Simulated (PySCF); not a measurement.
# Ra⁺ at other levels of theory

What do other methods print for Ra⁺?

Method: each script names its method and basis; program: PySCF 2.14.0.

6 further runs of the same task are left out: 2 for a known fault of the program, 4 that didn't finish.

### 1 The atom

Ra⁺: 1 atom, charge 1, spin multiplicity 2.

### 2 Base script

input.py reads:

```python
from pyscf import gto, scf, mp

mol = gto.M(
    atom='Ra 0 0 0',
    basis='jorge-dzp-dkh',
    charge=1,
    spin=1,
    symmetry=True,
    verbose=4,
)
mf = scf.UHF(mol)
mf = mf.sfx2c1e()
mf.kernel()
mp.MP2(mf, frozen=34).kernel()
mf.dip_moment()
print('orbital energies (hartree):', [e[max(0, n-3):n+3].round(4) for e, n in zip(mf.mo_energy, mol.nelec)])
```

Launch:

```console
python input.py
```

The log of this run is left out.

Base result: E(SCF) = -24961.668700 Eh, 7 cycles, E(MP2) − E(SCF) = -0.04692 Eh, ⟨S²⟩ = 0.750.

### 3 ROHF

Variant 1 changes SCF type: UHF → ROHF.

input.py reads:

```python
from pyscf import gto, scf, mp

mol = gto.M(
    atom='Ra 0 0 0',
    basis='jorge-dzp-dkh',
    charge=1,
    spin=1,
    symmetry=True,
    verbose=4,
)
mf = scf.ROHF(mol)
mf = mf.sfx2c1e()
mf.kernel()
mp.MP2(mf, frozen=34).kernel()
mf.dip_moment()
print('orbital energies (hartree):', mf.mo_energy[..., max(0, mol.nelec[1]-3):mol.nelec[0]+3].round(4))
```

Launch:

```console
python input.py
```

The program printed, shortened:

```text
[lines on the frontier levels of each cycle are left out]
PySCF version 2.14.0

[INPUT] verbose = 4
[INPUT] num. atoms = 1
[INPUT] num. electrons = 87
[INPUT] charge = 1
[INPUT] spin (= nelec alpha-beta = 2S) = 1
[INPUT] symmetry True subgroup None
[INPUT] Mole.unit = angstrom
[INPUT] Symbol           X                Y                Z      unit          X                Y                Z       unit  Magmom
[INPUT]  1 Ra     0.000000000000   0.000000000000   0.000000000000 AA    0.000000000000   0.000000000000   0.000000000000 Bohr   0.0

nuclear repulsion = 0
point group symmetry = SO3
symmetry origin: [0. 0. 0.]
symmetry axis x: [1. 0. 0.]
symmetry axis y: [0. 1. 0.]
symmetry axis z: [0. 0. 1.]
num. orbitals of irrep s+0 = 9
num. orbitals of irrep p-1 = 6
num. orbitals of irrep p+0 = 6
num. orbitals of irrep p+1 = 6
num. orbitals of irrep d-2 = 4
num. orbitals of irrep d-1 = 4
num. orbitals of irrep d+0 = 4
num. orbitals of irrep d+1 = 4
num. orbitals of irrep d+2 = 4
num. orbitals of irrep f-3 = 1
num. orbitals of irrep f-2 = 1
num. orbitals of irrep f-1 = 1
num. orbitals of irrep f+0 = 1
num. orbitals of irrep f+1 = 1
num. orbitals of irrep f+2 = 1
num. orbitals of irrep f+3 = 1
number of shells = 20
number of NR pGTOs = 143
number of NR cGTOs = 54
basis = jorge-dzp-dkh
ecp = {}

******** <class 'pyscf.x2c.sfx2c1e.sfX2C1eSymAdaptedROHF'> ********
method = sfX2C1eSymAdaptedROHF
initial guess = minao
damping factor = 0
level_shift factor = 0
DIIS = <class 'pyscf.scf.diis.CDIIS'>
diis_start_cycle = 1
diis_space = 8
diis_damp = 0
SCF conv_tol = 1e-09
SCF conv_tol_grad = None
SCF max_cycles = 50
direct_scf = True
direct_scf_tol = 1e-13
num. doubly occ = 43  num. singly occ = 1

******** <class 'pyscf.x2c.sfx2c1e.SpinFreeX2CHelper'> ********
approx = 1e
xuncontract = 1
Freeze 0 electrons in irreps []
    87 free electrons in irreps s+0 p-1 p+0 p+1 d-2 d-1 d+0 d+1 d+2 f-3 f-2 f-1 f+0 f+1 f+2 f+3
Set gradient conv threshold to 3.16228e-05
init E= -24955.6869266247
cycle= 1 E= -24961.6657849912  delta_E= -5.98  |g|= 0.244  |ddm|= 2.72
cycle= 2 E= -24961.6685644353  delta_E= -0.00278  |g|= 0.0133  |ddm|= 0.512
cycle= 3 E= -24961.6686037253  delta_E= -3.93e-05  |g|= 0.00139  |ddm|= 0.0699
cycle= 4 E= -24961.6686042556  delta_E= -5.3e-07  |g|= 0.00014  |ddm|= 0.00599
cycle= 5 E= -24961.6686042718  delta_E= -1.62e-08  |g|= 1.11e-05  |ddm|= 0.00205
cycle= 6 E= -24961.668604272  delta_E= -1.38e-10  |g|= 4.26e-07  |ddm|= 0.000209
Extra cycle  E= -24961.6686042719  delta_E= 3.64e-11  |g|= 8.35e-08  |ddm|= 7.22e-06
converged SCF energy = -24961.6686042719

WARN: RMP2 method does not support ROHF method. ROHF object is converted to UHF object and UMP2 method is called.

******** <class 'pyscf.mp.ump2.UMP2'> ********
nocc = (np.int64(10), np.int64(9)), nmo = (20, 20)
frozen orbitals 34
E(UMP2) = -24961.7155748943  E_corr = -0.0469706223575122
E(SCS-UMP2) = -24961.7116109786  E_corr = -0.0430067066666799
E_corr(same-spin) = -0.0154131232642325
E_corr(oppo-spin) = -0.0315574990932797
Dipole moment(X, Y, Z, Debye): -0.00000,  0.00000,  0.00000
orbital energies (hartree): [-1.0332 -1.0332 -1.0332 -0.2414 -0.0304 -0.0304 -0.0304]
```

Wall time 1.3 s (1 thread, shared host).

Result: E(SCF) = -24961.668604 Eh (+0.0026 eV from the base), 6 cycles, E(MP2) − E(SCF) = -0.04697 Eh.

On these ROHF orbitals the MP2 class gives a UMP2 expression without the singles term, not ROMP2.

### 4 X3lyp (UKS)

Variant 2 changes functional: none (Hartree–Fock) → x3lyp; SCF type: UHF → UKS; step after the SCF: mp2 → analyze.

input.py reads:

```python
from pyscf import gto, dft

mol = gto.M(
    atom='Ra 0 0 0',
    basis='jorge-dzp-dkh',
    charge=1,
    spin=1,
    symmetry=True,
    verbose=4,
)
mf = dft.UKS(mol, xc='x3lyp')
mf = mf.sfx2c1e()
mf.kernel()
mf.analyze()
print('orbital energies (hartree):', [e[max(0, n-3):n+3].round(4) for e, n in zip(mf.mo_energy, mol.nelec)])
```

Launch:

```console
python input.py
```

The program printed:

```text
[lines on the frontier levels of each cycle are left out]
[... 40 set-up lines left out, the same as in an earlier log ...]
******** <class 'pyscf.x2c.sfx2c1e.sfX2C1eSymAdaptedUKS'> ********
method = sfX2C1eSymAdaptedUKS
[... 12 set-up lines left out, the same as in an earlier log ...]
number electrons alpha = 44  beta = 43
XC library pyscf.dft.libxc version 7.0.0
    S. Lehtola, C. Steigemann, M. J.T. Oliveira, and M. A.L. Marques.,  SoftwareX 7, 1–5 (2018)
XC functionals = x3lyp
    X. Xu and W. A. Goddard.,  Proc. Natl. Acad. Sci. U. S. A. 101, 2673 (2004)
radial grids:
    Treutler-Ahlrichs [JCP 102, 346 (1995); DOI:10.1063/1.469408] (M4) radial grids
[... 1 set-up line left out, the same as in an earlier log ...]
becke partition: Becke, JCP 88, 2547 (1988); DOI:10.1063/1.454033
pruning grids: <function nwchem_prune>
grids dens level: 3
symmetrized grids: True
atomic radii adjust function: <function treutler_atomic_radii_adjust>
small_rho_cutoff = 0
[... 7 set-up lines left out, the same as in an earlier log ...]
tot grids = 24984
init E= -24962.2987240273

cycle= 1 E= -24967.9770030378  delta_E= -5.68  |g|= 0.361  |ddm|= 2.65
cycle= 2 E= -24967.9830021862  delta_E= -0.006  |g|= 0.0423  |ddm|= 0.682
cycle= 3 E= -24967.9838209643  delta_E= -0.000819  |g|= 0.0136  |ddm|= 0.446
cycle= 4 E= -24967.9839176091  delta_E= -9.66e-05  |g|= 9.74e-05  |ddm|= 0.095
cycle= 5 E= -24967.9839176221  delta_E= -1.3e-08  |g|= 9.18e-06  |ddm|= 0.00254
cycle= 6 E= -24967.9839176222  delta_E= -8e-11  |g|= 4.89e-07  |ddm|= 4.73e-05
Extra cycle  E= -24967.9839176222  delta_E= 7.28e-12  |g|= 1.45e-07  |ddm|= 5.72e-06
converged SCF energy = -24967.9839176222  <S^2> = 0.75003708  2S+1 = 2.0000371
**** SCF Summaries ****
Total Energy =                      -24967.983917622150329
Nuclear Repulsion Energy =               0.000000000000000
One-electron Energy =               -33917.083027779328404
Two-electron Energy =                 8949.099110157176256
Two-electron Coulomb Energy =         9395.616985314414705
DFT Exchange-Correlation Energy =     -446.517875157238620
TODO: total wave-function symmetry for SO3
alpha occupancy for each irrep:    s+0  p-1  p+0  p+1  d-2  d-1  d+0  d+1  d+2  f-3  f-2  f-1  f+0  f+1  f+2  f+3
                                    13    0    0    0    0    0    0    0    0    0    0    0    0    0    0    0
beta  occupancy for each irrep:    s+0  p-1  p+0  p+1  d-2  d-1  d+0  d+1  d+2  f-3  f-2  f-1  f+0  f+1  f+2  f+3
                                    12    0    0    0    0    0    0    0    0    0    0    0    0    0    0    0
**** MO energy ****
alpha MO #1 (s+0 #1), energy= -3821.73649591733 occ= 1
alpha MO #2 (s+0 #2), energy= -703.666455383845 occ= 1
alpha MO #3 (p-1 #1), energy= -597.995656718846 occ= 1
alpha MO #4 (p+0 #1), energy= -597.995656718844 occ= 1
alpha MO #5 (p+1 #1), energy= -597.995656718846 occ= 1
alpha MO #6 (s+0 #3), energy= -175.750300598014 occ= 1
alpha MO #7 (p-1 #2), energy= -145.331233462576 occ= 1
alpha MO #8 (p+0 #2), energy= -145.331233462589 occ= 1
alpha MO #9 (p+1 #2), energy= -145.331233462554 occ= 1
alpha MO #10 (d-2 #1), energy= -116.004124177191 occ= 1
alpha MO #11 (d-1 #1), energy= -116.004124177189 occ= 1
alpha MO #12 (d+0 #1), energy= -116.004124177177 occ= 1
alpha MO #13 (d+1 #1), energy= -116.004124177186 occ= 1
alpha MO #14 (d+2 #1), energy= -116.004124177178 occ= 1
alpha MO #15 (s+0 #4), energy= -43.6643526345747 occ= 1
alpha MO #16 (p-1 #3), energy= -33.5714313031609 occ= 1
alpha MO #17 (p+0 #3), energy= -33.5714313031705 occ= 1
alpha MO #18 (p+1 #3), energy= -33.571431303181 occ= 1
alpha MO #19 (d-2 #2), energy= -22.1723913837379 occ= 1
alpha MO #20 (d-1 #2), energy= -22.1723913837407 occ= 1
alpha MO #21 (d+0 #2), energy= -22.1723913837496 occ= 1
alpha MO #22 (d+1 #2), energy= -22.1723913837399 occ= 1
alpha MO #23 (d+2 #2), energy= -22.1723913837426 occ= 1
alpha MO #24 (f-3 #1), energy= -10.6535412622699 occ= 1
alpha MO #25 (f-2 #1), energy= -10.65354126229 occ= 1
alpha MO #26 (f-1 #1), energy= -10.6535412622643 occ= 1
alpha MO #27 (f+0 #1), energy= -10.6535412622563 occ= 1
alpha MO #28 (f+1 #1), energy= -10.6535412622424 occ= 1
alpha MO #29 (f+2 #1), energy= -10.6535412622627 occ= 1
alpha MO #30 (f+3 #1), energy= -10.6535412622769 occ= 1
alpha MO #31 (s+0 #5), energy= -9.1704091368988 occ= 1
alpha MO #32 (p-1 #4), energy= -6.38497928242745 occ= 1
alpha MO #33 (p+0 #4), energy= -6.38497928247628 occ= 1
alpha MO #34 (p+1 #4), energy= -6.38497928242067 occ= 1
alpha MO #35 (d-2 #3), energy= -2.83047425347907 occ= 1
alpha MO #36 (d-1 #3), energy= -2.83047425347534 occ= 1
alpha MO #37 (d+0 #3), energy= -2.83047425346426 occ= 1
alpha MO #38 (d+1 #3), energy= -2.8304742534783 occ= 1
alpha MO #39 (d+2 #3), energy= -2.83047425346484 occ= 1
alpha MO #40 (s+0 #6), energy= -1.48237583567479 occ= 1
alpha MO #41 (p-1 #5), energy= -0.892135309426196 occ= 1
alpha MO #42 (p+0 #5), energy= -0.892135309436198 occ= 1
alpha MO #43 (p+1 #5), energy= -0.892135309410245 occ= 1
alpha MO #44 (s+0 #7), energy= -0.294558192935675 occ= 1
alpha MO #45 (d-2 #4), energy= -0.16660810727441 occ= 0
alpha MO #46 (d-1 #4), energy= -0.166608107280133 occ= 0
alpha MO #47 (d+0 #4), energy= -0.166608107275691 occ= 0
alpha MO #48 (d+1 #4), energy= -0.166608107280674 occ= 0
alpha MO #49 (d+2 #4), energy= -0.166608107273745 occ= 0
alpha MO #50 (s+0 #8), energy= 0.138191267066205 occ= 0
alpha MO #51 (p-1 #6), energy= 0.203231797172876 occ= 0
alpha MO #52 (p+0 #6), energy= 0.203231797189248 occ= 0
alpha MO #53 (p+1 #6), energy= 0.203231797182104 occ= 0
alpha MO #54 (s+0 #9), energy= 3247.10475962627 occ= 0
beta  MO #1 (s+0 #1), energy= -3821.73627479793 occ= 1
beta  MO #2 (s+0 #2), energy= -703.666311854303 occ= 1
beta  MO #3 (p-1 #1), energy= -597.995584689868 occ= 1
beta  MO #4 (p+0 #1), energy= -597.995584689866 occ= 1
beta  MO #5 (p+1 #1), energy= -597.995584689867 occ= 1
beta  MO #6 (s+0 #3), energy= -175.750143552202 occ= 1
beta  MO #7 (p-1 #2), energy= -145.331152469991 occ= 1
beta  MO #8 (p+0 #2), energy= -145.331152470005 occ= 1
beta  MO #9 (p+1 #2), energy= -145.33115246997 occ= 1
beta  MO #10 (d-2 #1), energy= -116.00405196172 occ= 1
beta  MO #11 (d-1 #1), energy= -116.004051961718 occ= 1
beta  MO #12 (d+0 #1), energy= -116.004051961706 occ= 1
beta  MO #13 (d+1 #1), energy= -116.004051961715 occ= 1
beta  MO #14 (d+2 #1), energy= -116.004051961707 occ= 1
beta  MO #15 (s+0 #4), energy= -43.6640958869011 occ= 1
beta  MO #16 (p-1 #3), energy= -33.5712829621398 occ= 1
beta  MO #17 (p+0 #3), energy= -33.5712829621496 occ= 1
beta  MO #18 (p+1 #3), energy= -33.5712829621598 occ= 1
beta  MO #19 (d-2 #2), energy= -22.1722512286271 occ= 1
beta  MO #20 (d-1 #2), energy= -22.1722512286299 occ= 1
beta  MO #21 (d+0 #2), energy= -22.1722512286388 occ= 1
beta  MO #22 (d+1 #2), energy= -22.1722512286292 occ= 1
beta  MO #23 (d+2 #2), energy= -22.1722512286318 occ= 1
beta  MO #24 (f-3 #1), energy= -10.6534008639461 occ= 1
beta  MO #25 (f-2 #1), energy= -10.6534008639662 occ= 1
beta  MO #26 (f-1 #1), energy= -10.6534008639405 occ= 1
beta  MO #27 (f+0 #1), energy= -10.6534008639325 occ= 1
beta  MO #28 (f+1 #1), energy= -10.6534008639185 occ= 1
beta  MO #29 (f+2 #1), energy= -10.6534008639389 occ= 1
beta  MO #30 (f+3 #1), energy= -10.6534008639531 occ= 1
beta  MO #31 (s+0 #5), energy= -9.16983175715995 occ= 1
beta  MO #32 (p-1 #4), energy= -6.38451303512854 occ= 1
beta  MO #33 (p+0 #4), energy= -6.38451303517741 occ= 1
beta  MO #34 (p+1 #4), energy= -6.38451303512168 occ= 1
beta  MO #35 (d-2 #3), energy= -2.82972971165351 occ= 1
beta  MO #36 (d-1 #3), energy= -2.82972971164978 occ= 1
beta  MO #37 (d+0 #3), energy= -2.82972971163871 occ= 1
beta  MO #38 (d+1 #3), energy= -2.82972971165272 occ= 1
beta  MO #39 (d+2 #3), energy= -2.82972971163929 occ= 1
beta  MO #40 (s+0 #6), energy= -1.47968992089504 occ= 1
beta  MO #41 (p-1 #5), energy= -0.889100726440218 occ= 1
beta  MO #42 (p+0 #5), energy= -0.889100726450269 occ= 1
beta  MO #43 (p+1 #5), energy= -0.889100726424188 occ= 1
beta  MO #44 (s+0 #7), energy= -0.25023019964177 occ= 0
beta  MO #45 (d-2 #4), energy= -0.16013532269829 occ= 0
beta  MO #46 (d-1 #4), energy= -0.160135322704052 occ= 0
beta  MO #47 (d+0 #4), energy= -0.160135322699624 occ= 0
beta  MO #48 (d+1 #4), energy= -0.160135322704596 occ= 0
beta  MO #49 (d+2 #4), energy= -0.160135322697612 occ= 0
beta  MO #50 (s+0 #8), energy= 0.150451864087063 occ= 0
beta  MO #51 (p-1 #6), energy= 0.213437546225153 occ= 0
beta  MO #52 (p+0 #6), energy= 0.213437546241489 occ= 0
beta  MO #53 (p+1 #6), energy= 0.2134375462344 occ= 0
beta  MO #54 (s+0 #9), energy= 3247.10513090176 occ= 0
 ** Mulliken pop alpha/beta on meta-lowdin orthogonal AOs **
 ** Mulliken pop       alpha | beta **
pop of  0 Ra 1s        1.00000 | 1.00000
pop of  0 Ra 2s        0.99996 | 0.99996
pop of  0 Ra 3s        0.99998 | 0.99998
pop of  0 Ra 4s        1.00000 | 1.00000
pop of  0 Ra 5s        0.99994 | 0.99994
pop of  0 Ra 6s        0.99992 | 0.99991
pop of  0 Ra 7s        0.99864 | 0.00002
pop of  0 Ra 8s        0.00095 | 0.00010
pop of  0 Ra 9s        0.00060 | 0.00009
pop of  0 Ra 2px       1.00000 | 1.00000
pop of  0 Ra 2py       1.00000 | 1.00000
pop of  0 Ra 2pz       1.00000 | 1.00000
pop of  0 Ra 3px       1.00000 | 1.00000
pop of  0 Ra 3py       1.00000 | 1.00000
pop of  0 Ra 3pz       1.00000 | 1.00000
pop of  0 Ra 4px       1.00000 | 1.00000
pop of  0 Ra 4py       1.00000 | 1.00000
pop of  0 Ra 4pz       1.00000 | 1.00000
pop of  0 Ra 5px       1.00000 | 1.00000
pop of  0 Ra 5py       1.00000 | 1.00000
pop of  0 Ra 5pz       1.00000 | 1.00000
pop of  0 Ra 6px       0.99980 | 0.99969
pop of  0 Ra 6py       0.99980 | 0.99969
pop of  0 Ra 6pz       0.99980 | 0.99969
pop of  0 Ra 7px       0.00020 | 0.00031
pop of  0 Ra 7py       0.00020 | 0.00031
pop of  0 Ra 7pz       0.00020 | 0.00031
pop of  0 Ra 3dxy      1.00000 | 1.00000
pop of  0 Ra 3dyz      1.00000 | 1.00000
pop of  0 Ra 3dz^2     1.00000 | 1.00000
pop of  0 Ra 3dxz      1.00000 | 1.00000
pop of  0 Ra 3dx2-y2    1.00000 | 1.00000
pop of  0 Ra 4dxy      1.00000 | 1.00000
pop of  0 Ra 4dyz      1.00000 | 1.00000
pop of  0 Ra 4dz^2     1.00000 | 1.00000
pop of  0 Ra 4dxz      1.00000 | 1.00000
pop of  0 Ra 4dx2-y2    1.00000 | 1.00000
pop of  0 Ra 5dxy      0.99999 | 0.99999
pop of  0 Ra 5dyz      0.99999 | 0.99999
pop of  0 Ra 5dz^2     0.99999 | 0.99999
pop of  0 Ra 5dxz      0.99999 | 0.99999
pop of  0 Ra 5dx2-y2    0.99999 | 0.99999
pop of  0 Ra 6dxy      0.00001 | 0.00001
pop of  0 Ra 6dyz      0.00001 | 0.00001
pop of  0 Ra 6dz^2     0.00001 | 0.00001
pop of  0 Ra 6dxz      0.00001 | 0.00001
pop of  0 Ra 6dx2-y2    0.00001 | 0.00001
pop of  0 Ra 4f-3      1.00000 | 1.00000
pop of  0 Ra 4f-2      1.00000 | 1.00000
pop of  0 Ra 4f-1      1.00000 | 1.00000
pop of  0 Ra 4f+0      1.00000 | 1.00000
pop of  0 Ra 4f+1      1.00000 | 1.00000
pop of  0 Ra 4f+2      1.00000 | 1.00000
pop of  0 Ra 4f+3      1.00000 | 1.00000
In total            44.00000 | 43.00000
 ** Mulliken atomic charges   ( Nelec_alpha | Nelec_beta ) **
charge of  0Ra =      1.00000  (    44.00000     43.00000 )
Dipole moment(X, Y, Z, Debye): -0.00000,  0.00000,  0.00000
orbital energies (hartree): [array([-0.8921, -0.8921, -0.2946, -0.1666, -0.1666, -0.1666]), array([-0.8891, -0.8891, -0.8891, -0.2502, -0.1601, -0.1601])]
```

Run time: 1.8 s. Hardware: 1 thread, shared host.

This run: E(SCF) = -24967.983918 Eh, 6 cycles, ⟨S²⟩ = 0.750.

(Part 1 of 2 ends here.)
